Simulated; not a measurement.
# KF: candidate structures, part 2 of 3

Which of 2 starting structures gives the lowest energy for KF? Each is relaxed alike.

DFT PBE, scalar-relativistic, plane waves, PAW. The steps go on from the part before.

### 3 Full relaxation (candidate A)

Contents of input.yaml:

```yaml
crystal:
  lattice:
    - [0.0, 2.654413405, 2.654413405]
    - [2.654413405, 0.0, 2.654413405]
    - [2.654413405, 2.654413405, 0.0]
  atoms:
    - { symbol: K, position: [0.0, 0.0, 0.0] }
    - { symbol: F, position: [0.5, 0.5, 0.5] }
basis:
  ecutwfc: 420
kpoints:
  mp_grid: { grid: [8, 8, 8] }
hamiltonian:
  xc: pbe
scf:
  occupations: { method: gaussian, width: 0.02 }
output:
  forces: true
  stress: true
  eigenvalues: true
relax:
  adjacent_minimum: "off"
  f_tol: 0.01
  max_steps: 80
  cell: { stress_tol: 0.05 }
```

Started as:

```console
$ dft run input.yaml --threads 1 --pin off --max-ram 2560MiB --backend cpu --events-out ev --progress --plain --runs-dir out
```

Output:

```text
Warning: RAYON_NUM_THREADS=1 ignored (pool sized by the plan → 1); use --threads N
Engine: dft, aarch64-unknown-linux-gnu
Pseudopotentials: kind: paw
Pseudopotential: K, paw, valence charge 9, recommended cutoff 420 eV (normal), K.paw
Pseudopotential: F, paw, valence charge 7, recommended cutoff 420 eV (normal), F.paw
Functional definition: PBE
  parameter kappa = 0.804
  parameter beta = 0.06672455060314922
  exchange = pbe_x(kappa = kappa, mu = beta*pi^2/3)
  correlation = pbe_c(beta = beta)
Crystal: 2 atoms, lattice volume = 37.406 Å³
Basis set: ecut = 420 eV, 725 PW (Γ), exchange–correlation on 54×54×54 points (8 copies of the dense FFT grid, shifted against one another)
Bands: 12, of which v1, the nominal top of the filled ones, is band 8 counted from 1 (7 counted from 0)
Symmetry: 48 space group operations
Space group: Fm-3m (ITA 225), of the structure as read, at distance tolerance 3.3e-5 Å
k-points: 29 of 512
Non-local potential: K, projectors of the file, l = 0: 3, l = 1: 2, l = 2: 2
Non-local potential: F, projectors of the file, l = 0: 2, l = 1: 2, l = 2: 1
PAW form: soft (Blöchl's): semilocal exchange-correlation on the pseudo side does not see the compensation charge
PAW one-centre angular grid: K, 110 points (default); XC on 64 Gauss nodes
PAW one-centre angular grid: F, 110 points (default); XC on 64 Gauss nodes
Initial density: superposition of atomic densities (neutral atoms: chi_scale 0, normalization atom), corrected by the library's trained network
Initial wavefunctions: pseudopotential atomic-orbital guess
Functional: x = pbe(κ = 0.804, μ = 0.2195149727645171), c = pbe(β = 0.06672455060314922)
SCF iter   1: F=—  HF=-2348.788009 eV  |F-HF|=—  |Δ(HF+E_count)|=         —  Δρ=6.69e-4  dr2=8.07e-5  ethr=1.77e-3  ⟨swp⟩=6.1  Hψ=2274  notcnv=0
preconditioner: auto → none  [insulator: Δε(μ)=6.284 eV  Ē_g=17.677 eV  σ=0.020 eV  W_gap=1.00  n_scr=14 (ndim 8)  ℏωp=22.7 eV  f_vac=0.119  D(μ)=0.00/eV (n_scr^D=0)  ε∞_Penn≈2.7]
SCF iter   2: F=—  HF=-2348.787994 eV  |F-HF|=—  |Δ(HF+E_count)|=   1.45e-5  Δρ=1.09e-3  dr2=3.32e-4  ethr=5.04e-7  ⟨swp⟩=2.2  Hψ=890  notcnv=0
SCF iter   3: F=—  HF=-2348.787939 eV  |F-HF|=—  |Δ(HF+E_count)|=   5.54e-5  Δρ=4.63e-4  dr2=6.71e-5  ethr=5.04e-7  ⟨swp⟩=2.0  Hψ=551  notcnv=0
SCF iter   4: F=—  HF=-2348.787962 eV  |F-HF|=—  |Δ(HF+E_count)|=   2.34e-5  Δρ=2.01e-4  dr2=9.85e-6  ethr=4.19e-7  ⟨swp⟩=2.0  Hψ=609  notcnv=0
SCF iter   5: F=—  HF=-2348.787964 eV  |F-HF|=—  |Δ(HF+E_count)|=   1.80e-6  Δρ=1.30e-4  dr2=4.66e-6  ethr=6.16e-8  ⟨swp⟩=1.0  Hψ=348  notcnv=0
SCF iter   6: F=—  HF=-2348.787963 eV  |F-HF|=—  |Δ(HF+E_count)|=   7.46e-7  Δρ=6.56e-5  dr2=1.22e-6  ethr=2.91e-8  ⟨swp⟩=1.0  Hψ=348  notcnv=0
SCF iter   7: F=-2348.787963 eV  HF=-2348.787963 eV  |F-HF|=5.76e-8  |Δ(HF+E_count)|=   2.82e-7  Δρ=1.54e-5  dr2=6.83e-8  ethr=6.25e-10  ⟨swp⟩=3.0  Hψ=1215  notcnv=0
SCF 1 converged in 7 iterations: F = -2348.787963 eV  dr2 = 6.83e-8
relax step   1: F+E_penalty+E_count = -2348.78796297 eV  Δ(F+E_penalty+E_count) = +0.000e0 eV  max|allowed force component| = 1.324e-28 eV/Å  Δτ_max = 0.0000 Å  P = +2.109 GPa  Ω = 37.406 Å³  (7 SCF iters, dr2 threshold 1.00e-7 eV, accepted)
Crystal: 2 atoms, lattice volume = 39.685 Å³
Basis set: ecut = 420 eV, 749 PW (Γ), exchange–correlation on 54×54×54 points (8 copies of the dense FFT grid, shifted against one another)
Initial density: handed on by an earlier stage of this run
Initial wavefunctions: those handed on with the density
iter 1 solved again at ethr=6.35e-5 eV; its pass at ethr=3.10e-3 eV (dr2=1.02e-2 eV) is discarded
SCF iter   1: F=—  HF=-2348.799858 eV  |F-HF|=—  |Δ(HF+E_count)|=         —  Δρ=4.47e-3  dr2=1.02e-2  ethr=6.35e-5  ⟨swp⟩=1.0  Hψ=2517  notcnv=0
preconditioner: auto → none  [insulator: Δε(μ)=6.141 eV  Ē_g=17.536 eV  σ=0.020 eV  W_gap=1.00  n_scr=14 (ndim 8)  ℏωp=22.1 eV  f_vac=0.153  D(μ)=0.00/eV (n_scr^D=0)  ε∞_Penn≈2.6]
SCF iter   2: F=—  HF=-2348.797357 eV  |F-HF|=—  |Δ(HF+E_count)|=   2.50e-3  Δρ=4.45e-3  dr2=3.61e-3  ethr=6.35e-5  ⟨swp⟩=2.0  Hψ=667  notcnv=0
SCF iter   3: F=—  HF=-2348.796479 eV  |F-HF|=—  |Δ(HF+E_count)|=   8.78e-4  Δρ=9.72e-4  dr2=2.23e-4  ethr=2.25e-5  ⟨swp⟩=2.0  Hψ=594  notcnv=0
SCF iter   4: F=—  HF=-2348.796459 eV  |F-HF|=—  |Δ(HF+E_count)|=   2.02e-5  Δρ=2.22e-4  dr2=7.97e-6  ethr=1.39e-6  ⟨swp⟩=2.6  Hψ=557  notcnv=0
SCF iter   5: F=—  HF=-2348.796453 eV  |F-HF|=—  |Δ(HF+E_count)|=   5.71e-6  Δρ=2.81e-5  dr2=2.29e-7  ethr=4.98e-8  ⟨swp⟩=2.5  Hψ=563  notcnv=0
SCF iter   6: F=-2348.796454 eV  HF=-2348.796454 eV  |F-HF|=1.46e-9  |Δ(HF+E_count)|=   4.88e-7  Δρ=3.85e-6  dr2=3.57e-9  ethr=1.25e-9  ⟨swp⟩=5.0  Hψ=1584  notcnv=0
SCF 2 converged in 6 iterations: F = -2348.796454 eV  dr2 = 3.57e-9
relax step   2: F+E_penalty+E_count = -2348.79645398 eV  Δ(F+E_penalty+E_count) = -8.491e-3 eV  max|allowed force component| = 1.078e-29 eV/Å  Δτ_max = 0.0000 Å  P = -0.218 GPa  Ω = 39.685 Å³  energy of the carried Pulay correction = -4.314e-3 eV  (6 SCF iters, dr2 threshold 2.00e-7 eV, accepted)
Crystal: 2 atoms, lattice volume = 39.459 Å³
iter 1 solved again at ethr=5.36e-7 eV; its pass at ethr=3.10e-3 eV (dr2=8.58e-5 eV) is discarded
SCF iter   1: F=—  HF=-2348.797075 eV  |F-HF|=—  |Δ(HF+E_count)|=         —  Δρ=4.36e-4  dr2=9.47e-5  ethr=5.36e-7  ⟨swp⟩=2.6  Hψ=2440  notcnv=0
preconditioner: auto → none  [insulator: Δε(μ)=5.992 eV  Ē_g=17.477 eV  σ=0.020 eV  W_gap=1.00  n_scr=14 (ndim 8)  ℏωp=22.1 eV  f_vac=0.140  D(μ)=0.00/eV (n_scr^D=0)  ε∞_Penn≈2.6]
SCF iter   2: F=—  HF=-2348.797040 eV  |F-HF|=—  |Δ(HF+E_count)|=   3.53e-5  Δρ=4.28e-4  dr2=3.32e-5  ethr=5.36e-7  ⟨swp⟩=2.0  Hψ=551  notcnv=0
SCF iter   3: F=—  HF=-2348.797032 eV  |F-HF|=—  |Δ(HF+E_count)|=   8.16e-6  Δρ=9.47e-5  dr2=1.98e-6  ethr=2.08e-7  ⟨swp⟩=2.0  Hψ=491  notcnv=0
SCF iter   4: F=-2348.797032 eV  HF=-2348.797031 eV  |F-HF|=4.82e-8  |Δ(HF+E_count)|=   1.46e-7  Δρ=2.11e-5  dr2=6.85e-8  ethr=7.46e-10  ⟨swp⟩=2.6  Hψ=1300  notcnv=0
SCF 3 converged in 4 iterations: F = -2348.797032 eV  dr2 = 6.85e-8
relax step   3: F+E_penalty+E_count = -2348.79703154 eV  Δ(F+E_penalty+E_count) = -5.776e-4 eV  max|allowed force component| = 6.363e-29 eV/Å  Δτ_max = 0.0000 Å  P = -0.011 GPa  Ω = 39.459 Å³  energy of the carried Pulay correction = -3.898e-3 eV  (4 SCF iters, dr2 threshold 1.19e-7 eV, accepted)
Initial wavefunctions: pseudopotential atomic-orbital guess (no wavefunctions were taken with the density)
iter 1 solved again at ethr=2.08e-6 eV; its pass at ethr=3.10e-3 eV (dr2=3.33e-4 eV) is discarded
SCF iter   1: F=—  HF=-2348.802534 eV  |F-HF|=—  |Δ(HF+E_count)|=         —  Δρ=5.30e-4  dr2=1.69e-5  ethr=2.08e-6  ⟨swp⟩=2.1  Hψ=2981  notcnv=0
preconditioner: auto → none  [insulator: Δε(μ)=6.007 eV  Ē_g=17.483 eV  σ=0.020 eV  W_gap=1.00  n_scr=14 (ndim 8)  ℏωp=22.1 eV  f_vac=0.140  D(μ)=0.00/eV (n_scr^D=0)  ε∞_Penn≈2.6]
SCF iter   2: F=—  HF=-2348.802618 eV  |F-HF|=—  |Δ(HF+E_count)|=   8.39e-5  Δρ=2.31e-4  dr2=8.02e-6  ethr=1.06e-7  ⟨swp⟩=2.0  Hψ=551  notcnv=0
SCF iter   3: F=—  HF=-2348.802640 eV  |F-HF|=—  |Δ(HF+E_count)|=   2.20e-5  Δρ=1.41e-4  dr2=1.54e-6  ethr=5.01e-8  ⟨swp⟩=2.0  Hψ=435  notcnv=0
SCF iter   4: F=—  HF=-2348.802649 eV  |F-HF|=—  |Δ(HF+E_count)|=   8.97e-6  Δρ=1.02e-5  dr2=1.37e-8  ethr=9.65e-9  ⟨swp⟩=2.0  Hψ=551  notcnv=0
SCF iter   5: F=—  HF=-2348.802649 eV  |F-HF|=—  |Δ(HF+E_count)|=   6.42e-8  Δρ=1.76e-6  dr2=4.96e-10  ethr=8.57e-11  ⟨swp⟩=2.7  Hψ=578  notcnv=0
SCF iter   6: F=-2348.802649 eV  HF=-2348.802649 eV  |F-HF|=6.82e-12  |Δ(HF+E_count)|=  3.34e-10  Δρ=1.40e-7  dr2=4.65e-12  ethr=1.00e-12  ⟨swp⟩=3.9  Hψ=1558  notcnv=0
SCF 4 converged in 6 iterations: F = -2348.802649 eV  dr2 = 4.65e-12
relax step   4: F+E_penalty+E_count = -2348.80264885 eV  Δ(F+E_penalty+E_count) = -5.617e-3 eV  max|allowed force component| = 1.069e-28 eV/Å  Δτ_max = 0.0000 Å  P = +0.272 GPa  Ω = 39.459 Å³  stress off target by 2.72e-1 GPa  SCF on the basis re-selected at this cell (its energy is not comparable with the rows above)  (6 SCF iters)
basis re-selected at this cell: Δ(F+E_penalty+E_count) = -5.617e-3 eV, ΔP = +0.283 GPa vs the last step (what re-selecting the basis moved, of the pressure what is left beyond the Pulay correction that the steps carried, after the strain that the cell walked since its last selection, with what the two solves' SCF thresholds leave and, on support functions, any second-order correction that the steps lacked; it is no measure of the basis error at this ecutwfc). This SCF's stress stands 2.72e-1 GPa from its target on what of the cell is left free (relax.cell.stress_tol is 5.00e-2 GPa) and its largest allowed force component is 1.07e-28 eV/Å (relax.f_tol is 1.00e-2 eV/Å): not within both, so this SCF does not close the relaxation
Crystal: 2 atoms, lattice volume = 39.754 Å³
iter 1 solved again at ethr=8.60e-7 eV; its pass at ethr=3.10e-3 eV (dr2=1.38e-4 eV) is discarded
SCF iter   1: F=—  HF=-2348.802439 eV  |F-HF|=—  |Δ(HF+E_count)|=         —  Δρ=5.84e-4  dr2=1.71e-4  ethr=8.60e-7  ⟨swp⟩=2.6  Hψ=2462  notcnv=0
preconditioner: auto → none  [insulator: Δε(μ)=5.990 eV  Ē_g=17.466 eV  σ=0.020 eV  W_gap=1.00  n_scr=14 (ndim 8)  ℏωp=22.0 eV  f_vac=0.142  D(μ)=0.00/eV (n_scr^D=0)  ε∞_Penn≈2.6]
SCF iter   2: F=—  HF=-2348.802386 eV  |F-HF|=—  |Δ(HF+E_count)|=   5.23e-5  Δρ=5.84e-4  dr2=6.40e-5  ethr=8.60e-7  ⟨swp⟩=2.0  Hψ=582  notcnv=0
SCF iter   3: F=—  HF=-2348.802370 eV  |F-HF|=—  |Δ(HF+E_count)|=   1.57e-5  Δρ=1.24e-4  dr2=3.43e-6  ethr=4.00e-7  ⟨swp⟩=2.0  Hψ=455  notcnv=0
SCF iter   4: F=-2348.802370 eV  HF=-2348.802370 eV  |F-HF|=8.85e-8  |Δ(HF+E_count)|=   2.13e-7  Δρ=2.57e-5  dr2=1.09e-7  ethr=1.16e-9  ⟨swp⟩=2.5  Hψ=1291  notcnv=0
SCF 5 converged in 4 iterations: F = -2348.802370 eV  dr2 = 1.09e-7
relax step   5: F+E_penalty+E_count = -2348.80237035 eV  Δ(F+E_penalty+E_count) = +2.785e-4 eV  max|allowed force component| = 6.475e-30 eV/Å  Δτ_max = 0.0000 Å  P = +0.039 GPa  Ω = 39.754 Å³  energy of the carried Pulay correction = -5.633e-4 eV  (4 SCF iters, dr2 threshold 1.85e-7 eV, accepted)
iter 1 solved again at ethr=1.49e-6 eV; its pass at ethr=3.10e-3 eV (dr2=2.38e-4 eV) is discarded
SCF iter   1: F=—  HF=-2348.803019 eV  |F-HF|=—  |Δ(HF+E_count)|=         —  Δρ=5.22e-5  dr2=2.31e-7  ethr=1.49e-6  ⟨swp⟩=2.3  Hψ=3031  notcnv=0
eigensolver tolerance schedule: the retry pair's looser diagonalisation over-reported the residual by 1028.07 of it (diagonalisation noise at 0.97 of the residual, at the tolerance the schedule requests for it); recorded, not acted on — ethr = c·dr2/N_el stays at c = 1.0e-1
preconditioner: auto → none  [insulator: Δε(μ)=5.970 eV  Ē_g=17.457 eV  σ=0.020 eV  W_gap=1.00  n_scr=14 (ndim 8)  ℏωp=22.0 eV  f_vac=0.142  D(μ)=0.00/eV (n_scr^D=0)  ε∞_Penn≈2.6]
SCF iter   2: F=—  HF=-2348.803007 eV  |F-HF|=—  |Δ(HF+E_count)|=   1.19e-5  Δρ=2.86e-5  dr2=1.77e-7  ethr=1.45e-9  ⟨swp⟩=2.1  Hψ=583  notcnv=0
SCF iter   3: F=—  HF=-2348.803007 eV  |F-HF|=—  |Δ(HF+E_count)|=   3.45e-8  Δρ=1.55e-5  dr2=2.43e-8  ethr=1.10e-9  ⟨swp⟩=2.0  Hψ=447  notcnv=0
SCF iter   4: F=—  HF=-2348.803007 eV  |F-HF|=—  |Δ(HF+E_count)|=   2.28e-8  Δρ=3.53e-6  dr2=2.20e-9  ethr=1.52e-10  ⟨swp⟩=2.0  Hψ=435  notcnv=0
SCF iter   5: F=—  HF=-2348.803007 eV  |F-HF|=—  |Δ(HF+E_count)|=  9.23e-10  Δρ=5.54e-7  dr2=7.31e-11  ethr=1.38e-11  ⟨swp⟩=2.0  Hψ=435  notcnv=0
SCF iter   6: F=-2348.803007 eV  HF=-2348.803007 eV  |F-HF|=0.00e0  |Δ(HF+E_count)|=  1.01e-10  Δρ=9.21e-8  dr2=2.07e-12  ethr=1.00e-12  ⟨swp⟩=5.1  Hψ=1349  notcnv=0
SCF 6 converged in 6 iterations: F = -2348.803007 eV  dr2 = 2.07e-12
relax step   6: F+E_penalty+E_count = -2348.80300705 eV  Δ(F+E_penalty+E_count) = -6.367e-4 eV  max|allowed force component| = 6.640e-30 eV/Å  Δτ_max = 0.0000 Å  P = +0.051 GPa  Ω = 39.754 Å³  stress off target by 5.11e-2 GPa  SCF on the basis re-selected at this cell (its energy is not comparable with the rows above)  (6 SCF iters)
basis re-selected at this cell: Δ(F+E_penalty+E_count) = -6.367e-4 eV, ΔP = +0.012 GPa vs the last step (what re-selecting the basis moved, of the pressure what is left beyond the Pulay correction that the steps carried, after the strain that the cell walked since its last selection, with what the two solves' SCF thresholds leave and, on support functions, any second-order correction that the steps lacked; it is no measure of the basis error at this ecutwfc). This SCF's stress stands 5.11e-2 GPa from its target on what of the cell is left free (relax.cell.stress_tol is 5.00e-2 GPa) and its largest allowed force component is 6.64e-30 eV/Å (relax.f_tol is 1.00e-2 eV/Å): not within both, so this SCF does not close the relaxation
Crystal: 2 atoms, lattice volume = 39.820 Å³
iter 1 solved again at ethr=4.37e-8 eV; its pass at ethr=3.10e-3 eV (dr2=6.98e-6 eV) is discarded
SCF iter   1: F=—  HF=-2348.802914 eV  |F-HF|=—  |Δ(HF+E_count)|=         —  Δρ=1.32e-4  dr2=8.69e-6  ethr=4.37e-8  ⟨swp⟩=2.8  Hψ=2420  notcnv=0
preconditioner: auto → none  [insulator: Δε(μ)=5.966 eV  Ē_g=17.452 eV  σ=0.020 eV  W_gap=1.00  n_scr=14 (ndim 8)  ℏωp=22.0 eV  f_vac=0.142  D(μ)=0.00/eV (n_scr^D=0)  ε∞_Penn≈2.6]
SCF iter   2: F=—  HF=-2348.802899 eV  |F-HF|=—  |Δ(HF+E_count)|=   1.44e-5  Δρ=1.35e-4  dr2=3.48e-6  ethr=4.37e-8  ⟨swp⟩=2.0  Hψ=551  notcnv=0
SCF iter   3: F=—  HF=-2348.802898 eV  |F-HF|=—  |Δ(HF+E_count)|=   1.65e-6  Δρ=2.84e-5  dr2=1.67e-7  ethr=2.18e-8  ⟨swp⟩=2.0  Hψ=439  notcnv=0
SCF iter   4: F=-2348.802898 eV  HF=-2348.802898 eV  |F-HF|=4.62e-9  |Δ(HF+E_count)|=   8.62e-9  Δρ=5.11e-6  dr2=4.58e-9  ethr=4.08e-11  ⟨swp⟩=2.8  Hψ=1296  notcnv=0
SCF 7 converged in 4 iterations: F = -2348.802898 eV  dr2 = 4.58e-9
relax step   7: F+E_penalty+E_count = -2348.80289762 eV  Δ(F+E_penalty+E_count) = +1.094e-4 eV  max|allowed force component| = 6.469e-29 eV/Å  Δτ_max = 0.0000 Å  P = +0.002 GPa  Ω = 39.820 Å³  energy of the carried Pulay correction = -1.202e-4 eV  (4 SCF iters, dr2 threshold 6.53e-9 eV, accepted)
iter 1 solved again at ethr=1.60e-6 eV; its pass at ethr=3.10e-3 eV (dr2=2.56e-4 eV) is discarded
SCF iter   1: F=—  HF=-2348.802980 eV  |F-HF|=—  |Δ(HF+E_count)|=         —  Δρ=1.38e-5  dr2=1.50e-8  ethr=1.60e-6  ⟨swp⟩=2.4  Hψ=3013  notcnv=0
eigensolver tolerance schedule: the retry pair's looser diagonalisation over-reported the residual by 17050.17 of it (diagonalisation noise at an unbounded share of the residual, at the tolerance the schedule requests for it); recorded, not acted on — ethr = c·dr2/N_el stays at c = 1.0e-1
preconditioner: auto → none  [insulator: Δε(μ)=5.961 eV  Ē_g=17.450 eV  σ=0.020 eV  W_gap=1.00  n_scr=14 (ndim 8)  ℏωp=22.0 eV  f_vac=0.142  D(μ)=0.00/eV (n_scr^D=0)  ε∞_Penn≈2.6]
SCF iter   2: F=—  HF=-2348.802969 eV  |F-HF|=—  |Δ(HF+E_count)|=   1.05e-5  Δρ=1.08e-5  dr2=2.46e-8  ethr=9.38e-11  ⟨swp⟩=3.0  Hψ=688  notcnv=0
SCF iter   3: F=—  HF=-2348.802969 eV  |F-HF|=—  |Δ(HF+E_count)|=   3.43e-7  Δρ=4.94e-6  dr2=1.76e-9  ethr=9.38e-11  ⟨swp⟩=2.0  Hψ=435  notcnv=0
SCF iter   4: F=—  HF=-2348.802970 eV  |F-HF|=—  |Δ(HF+E_count)|=   4.36e-7  Δρ=1.28e-6  dr2=5.62e-10  ethr=1.10e-11  ⟨swp⟩=2.0  Hψ=580  notcnv=0
SCF iter   5: F=—  HF=-2348.802970 eV  |F-HF|=—  |Δ(HF+E_count)|=  8.64e-10  Δρ=7.22e-7  dr2=1.62e-10  ethr=3.51e-12  ⟨swp⟩=2.0  Hψ=503  notcnv=0
SCF iter   6: F=-2348.802970 eV  HF=-2348.802970 eV  |F-HF|=7.73e-12  |Δ(HF+E_count)|=  8.23e-11  Δρ=2.31e-7  dr2=1.60e-11  ethr=1.00e-12  ⟨swp⟩=3.7  Hψ=1472  notcnv=0
SCF 8 converged in 6 iterations: F = -2348.802970 eV  dr2 = 1.60e-11
relax step   8: F+E_penalty+E_count = -2348.80296993 eV  Δ(F+E_penalty+E_count) = -7.232e-5 eV  max|allowed force component| = 7.415e-29 eV/Å  Δτ_max = 0.0000 Å  P = +0.003 GPa  Ω = 39.820 Å³  stress off target by 3.06e-3 GPa  SCF on the basis re-selected at this cell (its energy is not comparable with the rows above)  (6 SCF iters)
basis re-selected at this cell: Δ(F+E_penalty+E_count) = -7.232e-5 eV, ΔP = +0.001 GPa vs the last step (what re-selecting the basis moved, of the pressure what is left beyond the Pulay correction that the steps carried, after the strain that the cell walked since its last selection, with what the two solves' SCF thresholds leave and, on support functions, any second-order correction that the steps lacked; it is no measure of the basis error at this ecutwfc). This SCF's stress stands 3.06e-3 GPa from its target on what of the cell is left free (relax.cell.stress_tol is 5.00e-2 GPa) and its largest allowed force component is 7.42e-29 eV/Å (relax.f_tol is 1.00e-2 eV/Å): within both
SCF converged after 6 iterations
Free energy (F): -2348.802970 eV
Harris-Foulkes:  -2348.802970 eV  (|F-HF|=7.73e-12)
Internal energy: -2348.802970 eV  (E = F + TS)
E sigma→0 (E₀):  -2348.802970 eV
Fermi energy:    4.153344 eV
--- Per-component energies (eV) ---
  E_band       = -130.690101
  E_kinetic    = 461.763093
  E_local      = -1133.130476  (includes V_loc(G=0)·N_el)
  E_nonlocal   = 85.888931
  E_hartree    = 409.127962
  E_xc         = -216.303535
  E_vxc        = -268.856281  (∫ρ·V_xc dr)
  E_paw        = -982.117914  (= ΣΔE_a)
  E_vpaw       = -94.613283  (= ΣTr[D̂ρ^β])
  E_aug_tail   = 0.002057  (compensation charges beyond the density's cutoff)
  E_ewald      = -974.033088
  E_smearing   = -0.000000  (= −TS)
  E_closure    = 0.000000  (closes the sum)
  Σ components = -2348.802970   (vs F -2348.802970, Δ=0.00e0)
--- Forces (eV/Å), atoms counted from 1 ---
  atom   1  K     -0.00000000     0.00000000    -0.00000000
  atom   2  F      0.00000000    -0.00000000    -0.00000000
  max |Σ_I F_I| component: 1.38e-28 eV/Å
--- Stress (GPa, compression-positive) ---
        0.003063      -0.000000      -0.000000
       -0.000000       0.003063      -0.000000
       -0.000000      -0.000000       0.003063
  P = ⅓ Tr σ = 0.0031 GPa (0.031 kbar)
--- Band table (eV; the first three rows and the last of 29) ---
  k-point 0: bands = ["-25.0732", "-17.4585", "-8.3529", "-8.3529", "-8.3529", "1.1728", "1.1728", "1.1728", "7.1338", "11.7252", "11.7252", "11.7252"]
  k-point 1: bands = ["-25.0620", "-17.4683", "-8.3902", "-8.3580", "-8.3580", "1.0408", "1.1248", "1.1248", "7.5503", "11.4819", "11.9217", "11.9217"]
  k-point 2: bands = ["-25.0349", "-17.4921", "-8.4793", "-8.3701", "-8.3701", "0.7621", "1.0125", "1.0125", "8.5984", "11.1290", "12.4034", "12.4034"]
  k-point 28: bands = ["-24.9765", "-17.4873", "-8.6888", "-8.6888", "-8.4344", "0.7996", "0.9991", "0.9991", "10.7607", "10.7607", "12.1244", "14.2031"]
--- Relaxed structure (5 steps of the walk, 5 accepted, 3 SCFs on fresh bases) ---
  F+E_penalty+E_count = -2348.80296993 eV   max|allowed force component| = 7.415e-29 eV/Å   (the final SCF, on the basis selected at the relaxed cell)
  cell:  # Å, volume = 39.8197 Å³
    - [6.088243938164116e-35, 2.710332249835989, 2.710332249835989]
    - [2.710332249835989, -1.8751694722201881e-34, 2.710332249835989]
    - [2.710332249835989, 2.710332249835989, 1.8152262867190537e-33]
  atoms:
    - { symbol: K, position: [-2.3701549803107137e-33, 2.757119058728865e-33, 1.0157807058473098e-33] }
    - { symbol: F, position: [0.49999999999999994, 0.49999999999999994, 0.49999999999999994] }
```

Hardware: 1 thread of Arm Neoverse V1, shared host; peak memory 0.28 GiB.

Step by step:

| step | energy from step 1 (eV/cell) | largest force component (eV/Å) | pressure (GPa) | volume (Å³) |
| --- | --- | --- | --- | --- |
| 1 | 0.0000 | 0.0000 | 2.11 | 37.41 |
| 2 | -0.0085 | 0.0000 | -0.22 | 39.68 |
| 3 | -0.0091 | 0.0000 | -0.01 | 39.46 |
| 4 | -0.0147 | 0.0000 | 0.27 | 39.46 |
| 5 | -0.0144 | 0.0000 | 0.04 | 39.75 |
| 6 | -0.0150 | 0.0000 | 0.05 | 39.75 |
| 7 | -0.0149 | 0.0000 | 0.00 | 39.82 |
| 8 | -0.0150 | 0.0000 | 0.00 | 39.82 |

Step 1 is the start. Steps 4, 6, 8 each repeat the geometry before them on a plane-wave basis chosen anew, so the energy can jump there without any move.

Lengths and angles in the start's conventional setting:

|  | before | after | change |
| --- | --- | --- | --- |
| a (Å) | 5.309 | 5.421 | +2.1 % |
| b (Å) | 5.309 | 5.421 | +2.1 % |
| c (Å) | 5.309 | 5.421 | +2.1 % |
| volume (Å³/atom) | 18.70 | 19.91 | +6.5 % |
| shortest distance (Å) | 2.654 | 2.710 | +2.1 % |
| space group (0.01 Å) | Fm-3m | Fm-3m | same |

Forces and stress were held to the start's 48 operations: a distortion of lower symmetry was not tested.

(Part 2 of 3 ends here.)
